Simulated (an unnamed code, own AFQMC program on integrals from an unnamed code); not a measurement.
# C₂H₇NSn (triplet): quantum Monte Carlo beside coupled cluster as a fragment species, def2-SVP

Aim: compute C₂H₇NSn (triplet) with auxiliary-field quantum Monte Carlo on the same integrals as coupled cluster, and set the energies side by side.

The runs use the unnamed code, Gaussian basis, and an in-house AFQMC program on its integrals; all values are calculated; def2-SVP, frozen cores.

The runs, in order: PBE (unrestricted); r2SCAN (unrestricted); CCSD(T) on UHF; PBE0 (unrestricted); B3LYP (unrestricted); CCSD(T) on UHF; wB97M-V (unrestricted); B2PLYP (unrestricted); MP2 on UHF; PBE (unrestricted); r2SCAN (unrestricted); PBE0 (unrestricted); B3LYP (unrestricted); wB97M-V (unrestricted); B2PLYP (unrestricted); Phaseless AFQMC, single-determinant trial on UHF.

19 further runs of the same task are left out: 4 that didn't finish, 15 set aside as unsound or not needed.

### Step 1. The system

The geometry is a PBE0/def2-SVP stationary point (not a proven minimum). No spin-orbit coupling is included. Elements past krypton take def2 core potentials.

11 atoms, charge 0, spin multiplicity 3.

Atoms are counted from 1 here; the program's logs count them from 0.

Bond lengths: C1–N2 1.434 Å, C1–H5 1.109 Å, C1–H6 1.107 Å, C1–H7 1.099 Å, N2–C3 1.434 Å, N2–Sn4 2.184 Å, C3–H8 1.108 Å, C3–H9 1.099 Å, C3–H10 1.107 Å, Sn4–H11 1.772 Å. Angles: N2–C1–H5 112.1°, N2–C1–H6 110.0°, N2–C1–H7 110.8°, H5–C1–H6 106.6°, H5–C1–H7 108.5°, H6–C1–H7 108.7°, C1–N2–C3 114.1°, C1–N2–Sn4 121.1°, C3–N2–Sn4 121.1°, N2–C3–H8 112.2°, N2–C3–H9 110.8°, N2–C3–H10 110.0°, H8–C3–H9 108.5°, H8–C3–H10 106.6°, H9–C3–H10 108.7°, N2–Sn4–H11 94.0°.

Coordinates:

```xyz
11
charge 0, multiplicity 3
C    -1.01669   -0.72752    0.63948
N    -0.03085   -0.08377   -0.17904
C     1.32175   -0.35016    0.21589
Sn   -0.52974    1.67348   -1.37568
H    -0.93704   -0.42741    1.70363
H    -0.87535   -1.82542    0.60908
H    -2.03040   -0.49334    0.28657
H     1.52354   -0.03273    1.25856
H     2.03022    0.16397   -0.44804
H     1.52108   -1.43859    0.17216
H    -0.65233    0.76099   -2.88968
```

### Step 2. PBE (unrestricted)

Contents of in.yaml:

```yaml
crystal:
  periodic: [false, false, false]
  atoms:
    - {symbol: C, position_ang: [-1.016686, -0.727520, 0.639477]}
    - {symbol: N, position_ang: [-0.030847, -0.083765, -0.179044]}
    - {symbol: C, position_ang: [1.321750, -0.350160, 0.215887]}
    - {symbol: Sn, position_ang: [-0.529740, 1.673477, -1.375683]}
    - {symbol: H, position_ang: [-0.937037, -0.427411, 1.703629]}
    - {symbol: H, position_ang: [-0.875354, -1.825419, 0.609076]}
    - {symbol: H, position_ang: [-2.030402, -0.493335, 0.286566]}
    - {symbol: H, position_ang: [1.523542, -0.032729, 1.258559]}
    - {symbol: H, position_ang: [2.030215, 0.163969, -0.448040]}
    - {symbol: H, position_ang: [1.521083, -1.438593, 0.172157]}
    - {symbol: H, position_ang: [-0.652326, 0.760986, -2.889683]}
basis:
  gaussian: {orbitals: def2-SVP}
magnetization: {spin_polarized: true, initial_magnetization: 2}
hamiltonian: {xc: {name: PBE}}
output: {orbitals: {seedname: orbitals}}
```

Command:

```sh
$ dft run in.yaml --threads 1 --pin off --events-out ev --progress --plain --max-ram 5632MiB --backend cpu
```

The log of the run:

```text
Functional definition: PBE
  name "PBE"
  cite "Perdew, Burke & Ernzerhof, Phys. Rev. Lett. 77, 3865 (1996) doi:10.1103/PhysRevLett.77.3865"
  parent pbe
  parameter kappa = 0.804
  parameter beta = 0.06672455060314922
  exchange = pbe_x(kappa = kappa, mu = beta*pi^2/3)
  correlation = pbe_c(beta = beta)
1185 factors; their error is unknown
mean field evaluation 1: about -9486.5516 eV, gradient 4.9e1 eV
mean field evaluation 2: about -9347.6127 eV, gradient 1.3e2 eV
mean field evaluation 4: about -9496.8572 eV, gradient 2.4e1 eV
mean field evaluation 8: about -9499.8586 eV, gradient 1.5e-1 eV
mean field evaluation 16: about -9499.8108 eV, gradient 2.6e-3 eV
mean field -9499.81080053 eV, -349.1116077164 hartree, gradient 8.7e-5 eV, S^2 2.003615; 1 other end points of the search recorded, 0 dependent functions left out
reference -9499.81084027 eV, -349.1116091767 hartree; 25, 23 occupied and 78, 80 virtual orbitals, 1185 factors
Total energy: -9499.81084027 eV, -349.1116091767 hartree
```

It took 4 s on 1 thread of AMD EPYC 7R13 (Zen 3), shared host; peak memory 2.7 GiB.

From the report: ⟨S²⟩ of the determinant 2.004 (pure triplet: 2.00).

### Step 3. r2SCAN (unrestricted)

Edit in.yaml of step 2 so:

```diff
@@ -17,3 +17,2 @@
 magnetization: {spin_polarized: true, initial_magnetization: 2}
-hamiltonian: {xc: {name: PBE}}
-output: {orbitals: {seedname: orbitals}}
+hamiltonian: {xc: {name: r2SCAN}}
```

Same command.

The log of the run:

```text
Functional definition: r2SCAN
  name "r2SCAN"
  cite "Furness, Kaplan, Ning, Perdew & Sun, J. Phys. Chem. Lett. 11, 8208 (2020) doi:10.1021/acs.jpclett.0c02405"
  cite "Furness, Kaplan, Ning, Perdew & Sun, J. Phys. Chem. Lett. 11, 9248 (2020) doi:10.1021/acs.jpclett.0c03077"
  parent r2scan
  parameter k0 = 0.174
  parameter k1 = 0.065
  parameter a1 = 4.9479
  exchange = r2scan_x(k0 = k0, k1 = k1, a1 = a1)
  correlation = r2scan_c
1185 factors; their error is unknown
mean field evaluation 1: about -9494.0423 eV, gradient 4.4e1 eV
mean field evaluation 2: about -9389.7121 eV, gradient 1.2e2 eV
mean field evaluation 4: about -9502.0969 eV, gradient 2.3e1 eV
mean field evaluation 8: about -9504.7986 eV, gradient 1.3e-1 eV
mean field evaluation 16: about -9504.7559 eV, gradient 2.4e-3 eV
mean field -9504.75586809 eV, -349.2933355974 hartree, gradient 4.5e-5 eV, S^2 2.010424; 1 other end points of the search recorded, 0 dependent functions left out
reference -9504.75588232 eV, -349.2933361205 hartree; 25, 23 occupied and 78, 80 virtual orbitals, 1185 factors
Total energy: -9504.75588232 eV, -349.2933361205 hartree
```

Wall time 8 s (1 thread of AMD EPYC 7R13 (Zen 3), shared host); peak memory 2.7 GiB.

From the report: ⟨S²⟩ of the determinant 2.010 (pure triplet: 2.00).

### Step 4. CCSD(T) on UHF

Edit in.yaml of step 3 so:

```diff
@@ -17,2 +17,2 @@
 magnetization: {spin_polarized: true, initial_magnetization: 2}
-hamiltonian: {xc: {name: r2SCAN}}
+correlation: {method: ccsd_t, electrons: outside_noble_gas, hamiltonian_folder: ham}
```

Command:

```sh
$ dft run in.yaml --threads 1 --pin off --events-out ev --progress --plain --max-ram 16896MiB --backend cuda --devices 0, --max-vram 18GiB
```

The log of the run (excerpt; [...] marks lines left out):

```text
Functional definition: HF
  name "HF"
  cite "Fock, Z. Phys. 61, 126 (1930) doi:10.1007/BF01340294"
  parent pbe
[...]
1141 factors; integrals over basis functions are off by at most 1.3e-3 eV
[...]
mean field -9454.39474559 eV, -347.4425984816 hartree, gradient 3.2e-6 eV, S^2 2.031920; 3 other end points of the search recorded, 0 dependent functions left out
determinant -9454.39474559 eV, -347.4425984816 hartree, with singles and doubles -9469.66187199 eV, -348.0036550283 hartree
determinant -9451.82317769 eV, -347.3480951042 hartree, with singles and doubles -9467.13879771 eV, -347.9109337589 hartree
12 core orbitals not correlated, not the lowest: weight in the atoms' cores, before any rotation towards them, 0.854 or more for the frozen orbitals, at most 0.285 for the correlated occupied ones
reference -9454.39474559 eV, -347.4425984816 hartree; 13, 11 occupied and 78, 80 virtual orbitals, 1141 factors
second order -13.48537206 eV of doubles, -0.00000000 eV of singles
cycle   1  -15.27030795 eV  change   -3.2e-3 eV  update   1.4e-2
[...]
cycle  12  -15.31438621 eV  change    1.1e-5 eV  update   4.5e-6
perturbative correction -0.47776962 eV, -0.0175577098 hartree
Total energy: -9470.18690143 eV, -348.0229495041 hartree
```

Wall time 15 s (1 × NVIDIA H100 80GB HBM3 with 1 thread of AMD EPYC 7R13 (Zen 3), shared host); peak host memory 2.7 GiB.

From the report: ⟨S²⟩ of the determinant 2.032 (pure triplet: 2.00); correlation -15.7922 eV; T1 0.049; largest double amplitude 0.05.

This run also writes the integrals to the folder ham.

### Step 5. PBE0 (unrestricted)

Edit in.yaml of step 4 so:

```diff
@@ -17,2 +17,3 @@
 magnetization: {spin_polarized: true, initial_magnetization: 2}
-correlation: {method: ccsd_t, electrons: outside_noble_gas, hamiltonian_folder: ham}
+hamiltonian: {xc: {name: PBE0}}
+output: {orbitals: {seedname: orbitals}}
```

Command:

```sh
$ dft run in.yaml --threads 1 --pin off --events-out ev --progress --plain --max-ram 5632MiB --backend cpu
```

The log of the run:

```text
Functional definition: PBE0
  name "PBE0"
  cite "Adamo & Barone, J. Chem. Phys. 110, 6158 (1999) doi:10.1063/1.478522"
  cite "Perdew, Burke & Ernzerhof, Phys. Rev. Lett. 77, 3865 (1996) doi:10.1103/PhysRevLett.77.3865"
  parent pbe
  parameter a = 0.25
  parameter kappa = 0.804
  parameter beta = 0.06672455060314922
  exchange = (1 - a)*pbe_x(kappa = kappa, mu = beta*pi^2/3) + a*exact_x
  correlation = pbe_c(beta = beta)
1141 factors; integrals over basis functions are off by at most 1.3e-3 eV
mean field evaluation 1: about -9492.2619 eV, gradient 3.8e1 eV
mean field evaluation 2: about -9449.9756 eV, gradient 8.9e1 eV
mean field evaluation 4: about -9499.9170 eV, gradient 8.3e0 eV
mean field evaluation 8: about -9500.2733 eV, gradient 4.7e-1 eV
mean field evaluation 16: about -9500.4908 eV, gradient 3.3e-3 eV
mean field -9500.49082329 eV, -349.1365980919 hartree, gradient 9.2e-6 eV, S^2 2.009983; 0 other end points of the search recorded, 0 dependent functions left out
reference -9500.49085389 eV, -349.1365992166 hartree; 25, 23 occupied and 78, 80 virtual orbitals, 1141 factors
Total energy: -9500.49085389 eV, -349.1365992166 hartree
```

Wall time 5.5 s (1 thread of AMD EPYC 7R13 (Zen 3), shared host); peak memory 2.7 GiB.

From the report: ⟨S²⟩ of the determinant 2.010 (pure triplet: 2.00).

### Step 6. B3LYP (unrestricted)

Edit in.yaml of step 5 so:

```diff
@@ -17,3 +17,2 @@
 magnetization: {spin_polarized: true, initial_magnetization: 2}
-hamiltonian: {xc: {name: PBE0}}
-output: {orbitals: {seedname: orbitals}}
+hamiltonian: {xc: {name: B3LYP}}
```

Same command.

The log of the run (excerpt; [...] marks lines left out):

```text
Functional definition: B3LYP
  name "B3LYP"
  cite "Stephens, Devlin, Chabalowski & Frisch, J. Phys. Chem. 98, 11623 (1994) doi:10.1021/j100096a001"
  cite "Becke, Phys. Rev. A 38, 3098 (1988) doi:10.1103/PhysRevA.38.3098"
  cite "Lee, Yang & Parr, Phys. Rev. B 37, 785 (1988) doi:10.1103/PhysRevB.37.785"
  cite "Vosko, Wilk & Nusair, Can. J. Phys. 58, 1200 (1980) doi:10.1139/p80-159"
[...]
1141 factors; integrals over basis functions are off by at most 1.3e-3 eV
[...]
mean field -9506.88223057 eV, -349.3714779772 hartree, gradient 1.5e-5 eV, S^2 2.008357; 0 other end points of the search recorded, 0 dependent functions left out
reference -9506.88248382 eV, -349.3714872841 hartree; 25, 23 occupied and 78, 80 virtual orbitals, 1141 factors
Total energy: -9506.88248382 eV, -349.3714872841 hartree
```

Wall time 4.9 s (1 thread of AMD EPYC 7R13 (Zen 3), shared host); peak memory 2.7 GiB.

From the report: ⟨S²⟩ of the determinant 2.008 (pure triplet: 2.00).

### Step 7. CCSD(T) on UHF

Edit in.yaml of step 6 so:

```diff
@@ -15,4 +15,4 @@
 basis:
-  gaussian: {orbitals: def2-SVP}
+  gaussian: {orbitals: def2-TZVPP}
 magnetization: {spin_polarized: true, initial_magnetization: 2}
-hamiltonian: {xc: {name: B3LYP}}
+correlation: {method: ccsd_t, electrons: outside_noble_gas}
```

Command:

```sh
$ dft run in.yaml --threads 1 --pin off --events-out ev --progress --plain --max-ram 16896MiB --backend cuda --devices 0, --max-vram 18GiB
```

The log of the run (excerpt; [...] marks lines left out):

```text
Functional definition: HF
  name "HF"
  cite "Fock, Z. Phys. 61, 126 (1930) doi:10.1007/BF01340294"
  parent pbe
[...]
1585 factors; integrals over basis functions are off by at most 1.1e-3 eV
[...]
mean field -9458.68500581 eV, -347.6002626366 hartree, gradient 2.0e-6 eV, S^2 2.037965; 6 other end points of the search recorded, 0 dependent functions left out
determinant -9458.68500581 eV, -347.6002626366 hartree, with singles and doubles -9477.20238923 eV, -348.2807639258 hartree
determinant -9456.23150455 eV, -347.5100981283 hartree, with singles and doubles -9474.86919512 eV, -348.1950206237 hartree
determinant -9455.54926346 eV, -347.4850262306 hartree, with singles and doubles -9473.93444684 eV, -348.1606692581 hartree
12 core orbitals not correlated, not the lowest: weight in the atoms' cores, before any rotation towards them, 0.911 or more for the frozen orbitals, at most 0.202 for the correlated occupied ones
reference -9458.68500581 eV, -347.6002626366 hartree; 13, 11 occupied and 216, 218 virtual orbitals, 1585 factors
second order -16.68567094 eV of doubles, -0.00000000 eV of singles
cycle   1  -18.24053404 eV  change    -1.4e0 eV  update   3.4e-2
[...]
cycle  12  -18.33876530 eV  change    2.1e-5 eV  update   2.5e-5
perturbative correction -0.74989135 eV, -0.0275579987 hartree
Total energy: -9477.77366246 eV, -348.3017578297 hartree
```

Wall time 29 s (1 × NVIDIA H100 80GB HBM3 with 1 thread of AMD EPYC 7R13 (Zen 3), shared host); peak host memory 2.7 GiB.

From the report: ⟨S²⟩ of the determinant 2.038 (pure triplet: 2.00); correlation -19.0887 eV; T1 0.051; largest double amplitude 0.04.

### Step 8. wB97M-V (unrestricted)

Edit in.yaml of step 7 so:

```diff
@@ -15,4 +15,5 @@
 basis:
-  gaussian: {orbitals: def2-TZVPP}
+  gaussian: {orbitals: def2-SVP}
 magnetization: {spin_polarized: true, initial_magnetization: 2}
-correlation: {method: ccsd_t, electrons: outside_noble_gas}
+hamiltonian: {xc: {name: wB97M-V}}
+output: {orbitals: {seedname: orbitals}}
```

Command:

```sh
$ dft run in.yaml --threads 1 --pin off --events-out ev --progress --plain --max-ram 5632MiB --backend cpu
```

The log of the run (excerpt; [...] marks lines left out):

```text
Functional definition: wB97M-V
  name "wB97M-V"
  cite "Mardirossian & Head-Gordon, J. Chem. Phys. 144, 214110 (2016) doi:10.1063/1.4952647"
  cite "Becke, J. Chem. Phys. 107, 8554 (1997) doi:10.1063/1.475007"
  cite "Vydrov & Van Voorhis, J. Chem. Phys. 133, 244103 (2010) doi:10.1063/1.3521275"
  # Of w^i u^j: cxij and so on, Table III.
[...]
  gx(w, u) = 1 - cx + cx01*u + cx10*w
  gss(w, u) = css00 + css04*u^4 + css10*w + css20*w^2 + css43*w^4*u^3
  gos(w, u) = cos00 + cos10*w + (cos20 + cos21*u)*w^2 + (cos60 + cos61*u)*w^6
[...]
      + integral(e_c_pw_mod_opposite_spin*gos(b97_w_opposite, b97_u_opposite)) + vv10(b, c)
1141 factors; integrals over basis functions are off by at most 1.3e-3 eV
311 factors; integrals over basis functions are off by at most 7.2e-6 eV
[...]
mean field -9501.00383942 eV, -349.1554510868 hartree, gradient 4.3e-5 eV, S^2 2.012821; 2 other end points of the search recorded, 0 dependent functions left out
reference -9501.00388426 eV, -349.1554527348 hartree; 25, 23 occupied and 78, 80 virtual orbitals, 1141 factors
Total energy: -9501.00388426 eV, -349.1554527348 hartree
```

Wall time 24 s (1 thread of AMD EPYC 7R13 (Zen 3), shared host); peak memory 2.7 GiB.

From the report: ⟨S²⟩ of the determinant 2.013 (pure triplet: 2.00).

### Step 9. B2PLYP (unrestricted)

Edit in.yaml of step 8 so:

```diff
@@ -17,3 +17,3 @@
 magnetization: {spin_polarized: true, initial_magnetization: 2}
-hamiltonian: {xc: {name: wB97M-V}}
-output: {orbitals: {seedname: orbitals}}
+hamiltonian: {xc: {name: B2PLYP}}
+correlation: {electrons: outside_noble_gas}
```

The command is unchanged.

The log of the run (excerpt; [...] marks lines left out):

```text
Functional definition: B2PLYP
  name "B2PLYP"
  cite "Grimme, J. Chem. Phys. 124, 034108 (2006) doi:10.1063/1.2148954"
  cite "Becke, Phys. Rev. A 38, 3098 (1988) doi:10.1103/PhysRevA.38.3098"
  cite "Lee, Yang & Parr, Phys. Rev. B 37, 785 (1988) doi:10.1103/PhysRevB.37.785"
[...]
1141 factors; integrals over basis functions are off by at most 1.3e-3 eV
[...]
mean field -9487.97818208 eV, -348.6767670088 hartree, gradient 8.3e-6 eV, S^2 2.019008; 3 other end points of the search recorded, 0 dependent functions left out
12 core orbitals not correlated: weight in the atoms' cores, before any rotation towards them, 0.822 or more for the frozen orbitals, at most 0.174 for the correlated occupied ones
reference -9487.97834679 eV, -348.6767730618 hartree; 13, 11 occupied and 78, 80 virtual orbitals, 1141 factors
second order -17.13247343 eV of doubles, -0.00000000 eV of singles
Total energy: -9492.60411461 eV, -348.8467668939 hartree
```

Wall time 9.5 s (1 thread of AMD EPYC 7R13 (Zen 3), shared host); peak memory 2.7 GiB.

From the report: ⟨S²⟩ of the determinant 2.019 (pure triplet: 2.00).

### Step 10. MP2 on UHF

Edit in.yaml of step 9 so:

```diff
@@ -15,5 +15,4 @@
 basis:
-  gaussian: {orbitals: def2-SVP}
+  gaussian: {orbitals: "def2-QZVPP.json"}
 magnetization: {spin_polarized: true, initial_magnetization: 2}
-hamiltonian: {xc: {name: B2PLYP}}
-correlation: {electrons: outside_noble_gas}
+correlation: {method: mp2, electrons: outside_noble_gas}
```

Command:

```sh
$ dft run in.yaml --threads 1 --pin off --events-out ev --progress --plain --max-ram 16896MiB --backend cuda --devices 0, --max-vram 18GiB
```

The log of the run (excerpt; [...] marks lines left out):

```text
Functional definition: HF
  name "HF"
  cite "Fock, Z. Phys. 61, 126 (1930) doi:10.1007/BF01340294"
  parent pbe
[...]
2786 factors; integrals over basis functions are off by at most 8.5e-4 eV
[...]
mean field -9458.90399154 eV, -347.6083102136 hartree, gradient 2.4e-6 eV, S^2 2.039716; 4 other end points of the search recorded, 0 dependent functions left out
12 core orbitals not correlated, not the lowest: weight in the atoms' cores, before any rotation towards them, 0.911 or more for the frozen orbitals, at most 0.202 for the correlated occupied ones
reference -9458.90399154 eV, -347.6083102136 hartree; 13, 11 occupied and 438, 440 virtual orbitals, 2786 factors
second order -17.81804011 eV of doubles, -0.00000000 eV of singles
Total energy: -9476.72203164 eV, -348.2631111100 hartree
```

Run time: 16 s. Hardware: 1 × NVIDIA H100 80GB HBM3 with 1 thread of AMD EPYC 7R13 (Zen 3), shared host; peak host memory 2.7 GiB.

From the report: ⟨S²⟩ of the determinant 2.040 (pure triplet: 2.00).

### Step 11. PBE (unrestricted)

Edit in.yaml of step 10 so:

```diff
@@ -15,4 +15,5 @@
 basis:
-  gaussian: {orbitals: "def2-QZVPP.json"}
+  gaussian: {orbitals: def2-TZVP}
 magnetization: {spin_polarized: true, initial_magnetization: 2}
-correlation: {method: mp2, electrons: outside_noble_gas}
+hamiltonian: {xc: {name: PBE}}
+output: {orbitals: {seedname: orbitals}}
```

Launched as before.

The log of the run:

```text
Functional definition: PBE
  name "PBE"
  cite "Perdew, Burke & Ernzerhof, Phys. Rev. Lett. 77, 3865 (1996) doi:10.1103/PhysRevLett.77.3865"
  parent pbe
  parameter kappa = 0.804
  parameter beta = 0.06672455060314922
  exchange = pbe_x(kappa = kappa, mu = beta*pi^2/3)
  correlation = pbe_c(beta = beta)
1211 factors; their error is unknown
mean field evaluation 1: about -9485.7536 eV, gradient 6.0e1 eV
mean field evaluation 2: about -9301.3609 eV, gradient 1.6e2 eV
mean field evaluation 4: about -9498.4624 eV, gradient 3.4e1 eV
mean field evaluation 8: about -9504.1329 eV, gradient 2.4e-1 eV
mean field evaluation 16: about -9504.1019 eV, gradient 2.4e-3 eV
mean field -9504.10187086 eV, -349.2693016424 hartree, gradient 4.6e-5 eV, S^2 2.004282; 1 other end points of the search recorded, 0 dependent functions left out
reference -9504.10192544 eV, -349.2693036484 hartree; 25, 23 occupied and 160, 162 virtual orbitals, 1211 factors
Total energy: -9504.10192544 eV, -349.2693036484 hartree
```

Run time: 8 s. Hardware: 1 × NVIDIA H100 80GB HBM3 with 1 thread of AMD EPYC 7R13 (Zen 3), shared host; peak host memory 2.7 GiB.

From the report: ⟨S²⟩ of the determinant 2.004 (pure triplet: 2.00).

### Step 12. r2SCAN (unrestricted)

Edit in.yaml of step 11 so:

```diff
@@ -17,3 +17,2 @@
 magnetization: {spin_polarized: true, initial_magnetization: 2}
-hamiltonian: {xc: {name: PBE}}
-output: {orbitals: {seedname: orbitals}}
+hamiltonian: {xc: {name: r2SCAN}}
```

Same command.

The log of the run:

```text
Functional definition: r2SCAN
  name "r2SCAN"
  cite "Furness, Kaplan, Ning, Perdew & Sun, J. Phys. Chem. Lett. 11, 8208 (2020) doi:10.1021/acs.jpclett.0c02405"
  cite "Furness, Kaplan, Ning, Perdew & Sun, J. Phys. Chem. Lett. 11, 9248 (2020) doi:10.1021/acs.jpclett.0c03077"
  parent r2scan
  parameter k0 = 0.174
  parameter k1 = 0.065
  parameter a1 = 4.9479
  exchange = r2scan_x(k0 = k0, k1 = k1, a1 = a1)
  correlation = r2scan_c
1211 factors; their error is unknown
mean field evaluation 1: about -9493.8075 eV, gradient 5.5e1 eV
mean field evaluation 2: about -9350.4322 eV, gradient 1.4e2 eV
mean field evaluation 4: about -9506.8208 eV, gradient 2.3e1 eV
mean field evaluation 8: about -9509.0982 eV, gradient 2.3e-1 eV
mean field evaluation 16: about -9509.0727 eV, gradient 4.1e-3 eV
mean field -9509.07268949 eV, -349.4519758577 hartree, gradient 2.5e-5 eV, S^2 2.012488; 1 other end points of the search recorded, 0 dependent functions left out
reference -9509.07271078 eV, -349.4519766403 hartree; 25, 23 occupied and 160, 162 virtual orbitals, 1211 factors
Total energy: -9509.07271078 eV, -349.4519766403 hartree
```

It took 7.5 s on 1 × NVIDIA H100 80GB HBM3 with 1 thread of AMD EPYC 7R13 (Zen 3), shared host; peak host memory 2.7 GiB.

From the report: ⟨S²⟩ of the determinant 2.012 (pure triplet: 2.00).

### Step 13. PBE0 (unrestricted)

Edit in.yaml of step 12 so:

```diff
@@ -17,2 +17,3 @@
 magnetization: {spin_polarized: true, initial_magnetization: 2}
-hamiltonian: {xc: {name: r2SCAN}}
+hamiltonian: {xc: {name: PBE0}}
+output: {orbitals: {seedname: orbitals}}
```

Launched as before.

The log of the run:

```text
Functional definition: PBE0
  name "PBE0"
  cite "Adamo & Barone, J. Chem. Phys. 110, 6158 (1999) doi:10.1063/1.478522"
  cite "Perdew, Burke & Ernzerhof, Phys. Rev. Lett. 77, 3865 (1996) doi:10.1103/PhysRevLett.77.3865"
  parent pbe
  parameter a = 0.25
  parameter kappa = 0.804
  parameter beta = 0.06672455060314922
  exchange = (1 - a)*pbe_x(kappa = kappa, mu = beta*pi^2/3) + a*exact_x
  correlation = pbe_c(beta = beta)
1284 factors; their error is unknown
mean field evaluation 1: about -9492.7652 eV, gradient 4.8e1 eV
mean field evaluation 2: about -9410.4696 eV, gradient 1.2e2 eV
mean field evaluation 4: about -9503.6319 eV, gradient 1.5e1 eV
mean field evaluation 8: about -9504.5949 eV, gradient 2.9e-1 eV
mean field evaluation 16: about -9504.6676 eV, gradient 2.5e-3 eV
mean field -9504.66756334 eV, -349.2900904577 hartree, gradient 4.4e-5 eV, S^2 2.011501; 0 other end points of the search recorded, 0 dependent functions left out
reference -9504.66760354 eV, -349.2900919350 hartree; 25, 23 occupied and 160, 162 virtual orbitals, 1284 factors
Total energy: -9504.66760354 eV, -349.2900919350 hartree
```

Wall time 8.5 s (1 × NVIDIA H100 80GB HBM3 with 1 thread of AMD EPYC 7R13 (Zen 3), shared host); peak host memory 2.7 GiB.

From the report: ⟨S²⟩ of the determinant 2.012 (pure triplet: 2.00).

(Part 1 of 2 ends here.)
